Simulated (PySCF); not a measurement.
# Br2: electronic excitations

Wanted: the electronic excitations of Br2 (`BrBr`), by calculation.

The runs use PySCF 2.14.0, with density-fitted response routines of our own; the level of theory stands in each step. All values are computed, except where a source is named. Atoms are numbered from 0 throughout.

## (1) The starting structure

2 atoms, charge 0, multiplicity 1; geometry from: GFN2-xTB.

Bonds of the start (Å): Br0–Br1 2.28.

## (2) Ultraviolet spectrum: wB97X-D/def2-SVPD

What the job is given:

```
{"job": {"kind": "uv", "xc": "wB97X-D", "basis": "def2-SVPD", "nstates": 8, "ntriplets": 3}, "charge": 0, "multiplicity": 1}
Br     1.142070    -0.003008    -0.002702
Br    -1.139313     0.004276    -0.011446
```

With the program's defaults for keys left out, this is: TDDFT wB97X-D/def2-SVPD, vertical, gas phase, core orbitals frozen in the response.

Predict these results of the whole session: lowest singlet (wB97X-D/def2-SVPD); brightest single state of those computed; lowest triplet.

As calculated:

| quantity | value |
| --- | --- |
| lowest singlet (wB97X-D/def2-SVPD) | 2.87 eV (432 nm), f = 0.001 |
| brightest single state of those computed | state 7, 8.25 eV, f = 0.556 |
| lowest triplet | 2.17 eV |

**Reading.** The lowest computed triplet (2.17 eV, vertical) stands against 1.97 eV for the lowest triplet in the measured list, an adiabatic value that should lie below a vertical one; the two are paired by order alone, not by symmetry. The lowest singlet, at 2.87 eV, is HOMO→LUMO 0.94 and is weak; of the 8 states computed, the strongest absorption comes from state 7 at 8.25 eV. The lowest triplet lies 0.70 eV below the lowest singlet (triplets in Tamm-Dancoff, singlets in full TDDFT).

**Sources of the measured values.**

From Huber, Herzberg, Constants of Diatomic Molecules, NIST Chemistry WebBook, for the gas: excitation to B 3Piu 0u+ 1.9717 eV.

Time and hardware: the TDDFT wB97X-D/def2-SVPD run behind this (2 atoms in its input) needed 4.7 s of wall time on one thread (processor not recorded).
